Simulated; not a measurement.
KPt: the effect of target pressure

KPt:

```xyz
2
Lattice="3.0008 0.0000 0.0000 -1.5004 2.5988 0.0000 0.0000 0.0000 5.3456" Properties=species:S:1:pos:R:3 pbc="T T T"
Pt    1.5004    0.8663    0.0000
K     0.0000    0.0000    2.6728
```

The cell comes from a database or a generator and needn't be the stable form of this composition.

Alike in all runs:

- Program: an electronic-structure code
- Task: relaxation of cell and atoms
- Functional: r2SCAN
- Potentials or basis: built-in PAW
- Cutoff: 500 eV (not typed: the program's choice for these potentials)
- k mesh: 10 × 10 × 5
- Occupations: fermi-dirac, width 0.05 eV
- Spin: no spin polarisation

Each run relaxes the cell or the atoms first.

```tsv
target pressure	relaxed volume (Å³/atom)
0 GPa	?
2 GPa	19.63
5 GPa	18.98
10 GPa	18.12
20 GPa	16.87
30 GPa	15.98
```

What does the run with target pressure 0 GPa give?

Relaxed volume 20.14 Å³/atom.

Worked out: In Murnaghan's law V^(-B') rises as a straight line in P. The other rows fit best with B' = 4.5, V0 = 20.14 Å³/atom and B0 = 74 GPa, which gives 20.14 Å³/atom at 0 GPa, against the run's 20.14.

Caveats: the plane-wave basis is chosen anew once the cell has moved, so the energies of steps on either side of that aren't comparable; the PAW data sets come from PBE, with cores solved anew for the run's functional, which leaves a small shift of forces and pressure; the volume moved by over 15 % (some runs).

Cost: 6 timed runs behind this (r2SCAN cell relaxation; inputs of 2 atoms) took 19 to 28 s of wall time each (median 22 s), on 2 threads of Arm Neoverse V1. Launch command: `dft run input.yaml --threads 2 --pin off --max-ram 5632MiB --backend cpu --events-out ev --progress --plain --runs-dir out`. The hosts were shared, and the program was a development build.
